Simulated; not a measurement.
**VH2 (Fm-3m): fixed-spin-moment curve from a Python script**

Wanted for VH2 (Fm-3m): a fixed-spin-moment curve.

Computed with an electronic-structure code, driven from Python. Level of theory: DFT PBEsol, plane waves, PAW.

### Step 1. Starting point

The structure is cubic, space group Fm-3m (No. 225). The conventional cell has a = 4.271 Å, b = 4.271 Å, c = 4.271 Å, α = 90.00°, β = 90.00°, γ = 90.00°. V (site symmetry m-3m) is surrounded by 8 H at 1.85 Å. Around H (site symmetry -43m) lie 4 V at 1.85 Å.

POSCAR_vh2, read by the script:

```text
VH2
1.0
   0.00000000    2.13550000    2.13550000
   2.13550000    0.00000000    2.13550000
   2.13550000    2.13550000    0.00000000
V H
1 2
Direct
   0.00000000    0.00000000    0.00000000
   0.25000000    0.25000000    0.25000000
   0.75000000    0.75000000    0.75000000
```

### Step 2. The script

File fsm_vh2.py:

```python
"""Energy of VH2 against a locked total moment."""

import warnings

import dft as az
from ase.io import read

OCCUPATIONS = "cold"
XC = "PBEsol"
K_LENGTH = 12
MIXING_BETA = 0.3

warnings.simplefilter("ignore", az.DeckWarning)

atoms = read("POSCAR_vh2", format="vasp")
vh2 = az.Crystal.from_ase(atoms)

calculation = (
    vh2.calculation()
    .accuracy("low")
    .occupations(OCCUPATIONS)
    .functional(XC)
    .kpoints(length=K_LENGTH)
    .basis(35 * az.Ry)
    .mixing("msr1", beta=MIXING_BETA)
)
# a hard lock holds the total moment, with one Fermi level a spin
rows = []
for total in [0.0, 0.4, 0.9, 1.3, 1.8]:
    summary = calculation.spin("collinear", total=total, lock="hard").run(threads=1).report
    up, down = summary["spin_fermi_energies_ev"]
    rows.append((total, summary["free_energy_ev"], up - down, summary["absolute_magnetization_mub"]))
reference = rows[0][1]
rows = [(m, 1000 * (e - reference), split, size) for m, e, split, size in rows]
print("     total muB    F - F(0) meV  EF up - down eV    absolute muB")
for row in rows:
    print(f"{str(row[0]):>14s}  {row[1]:14.2f}  {row[2]:15.4f}  {row[3]:14.3f}")
best = min(rows, key=lambda row: row[1])
print(f"lowest at {best[0]} muB per cell, {best[1]:.1f} meV against the first point")
```

### Step 3. What the engine is handed

The package turns the script's settings into the engine's input (first run):

```yaml
crystal:
  lattice:
    - [0.0, 2.1355, 2.1355]
    - [2.1355, 0.0, 2.1355]
    - [2.1355, 2.1355, 0.0]
  atoms:
    - { symbol: V, position: [0.0, 0.0, 0.0] }
    - { symbol: H, position: [0.25, 0.25, 0.25] }
    - { symbol: H, position: [0.75, 0.75, 0.75] }
accuracy: low
basis:
  ecutwfc: 476.19925930478996
kpoints:
  mp_grid:
    grid: [5, 5, 5]
hamiltonian:
  xc: pbesol
magnetization:
  spin_polarized: true
  initial_magnetization: 0.0
  spin_locking:
    lock_magnetization: hard
scf:
  mixing:
    algorithm: msr1
    beta: 0.3
  occupations:
    method: cold
```

### Step 4. Launch

Started as:

```
$ python fsm_vh2.py
```

The program printed:

```text
RunWarning: this spin-polarised run has no starting moment large enough to seed its density, and nothing else in its deck makes the two spin channels differ, so an SCF from that start keeps the magnetisation at zero until it first converges, unless a state found ahead of a linear-response series gives it moments (lr_reference_state). Behind a single point's SCF or a chain's scf step, and behind the single point that a walk or a batch makes first, from which its own SCFs then go on, or that a relaxation makes of its relaxed geometry, scf.lower_state_search: standard or full (behind the one that displaced cells, or strained cells with clamped ions and elastic.basis: reselect, set out from, [...]
     total muB    F - F(0) meV  EF up - down eV    absolute muB
           0.0            0.00           0.0000           0.000
           0.4           -9.71          -0.0954           0.414
           0.9           11.90           0.3944           0.929
           1.3           98.41           0.5059           1.342
           1.8          328.19           1.0498           1.848
lowest at 0.4 muB per cell, -9.7 meV against the first point
```

(Warnings from the package without file and line, shortened.)

It took 5.8 s on 1 thread of Arm Neoverse V1, shared host; peak memory 0.39 GiB.

### Step 5. Inputs of later runs

The engine's inputs for some of the other runs:

Run 2, against run 1:

```diff
@@ -20 +20 @@
-  initial_magnetization: 0.0
+  initial_magnetization: 0.4
```

Run 3, against run 1:

```diff
@@ -20 +20 @@
-  initial_magnetization: 0.0
+  initial_magnetization: 0.9
```

Run 5, against run 1:

```diff
@@ -20 +20 @@
-  initial_magnetization: 0.0
+  initial_magnetization: 1.8
```

Lines on the test bed's own set-up are left out of the output.

### Step 6. Run by run

The 5 runs, in the order started:

```csv
run,total moment held (μB),energy from run 2 (meV/atom),moment (μB/cell),SCF cycles,CPU time (s)
1,0.0,3.24,0.00,7,0.64
2,0.4,0.00,0.40,12,0.95
3,0.9,7.20,0.90,11,0.91
4,1.3,36.04,1.30,10,0.94
5,1.8,112.63,1.80,11,0.95
```

Energies are free energies F = E - TS of the smeared occupations. 

### Step 7. Outcome

| quantity | value |
| --- | --- |
| runs compared | 5 |
| range of energy | 112.63 meV/atom |
| lowest point, total moment held (μB) | 0.4 |

**Reading.** The lowest point lies at 0.4 μB a cell, 9.7 meV below the point at 0 μB; at 1.8 μB the energy is 338 meV above the lowest. Notes:
- For a metal this mesh is coarse.
- Only points where the Fermi levels of the two spins meet (minima, maxima and zero moment) are free solutions; a shallow minimum can lie between the points.
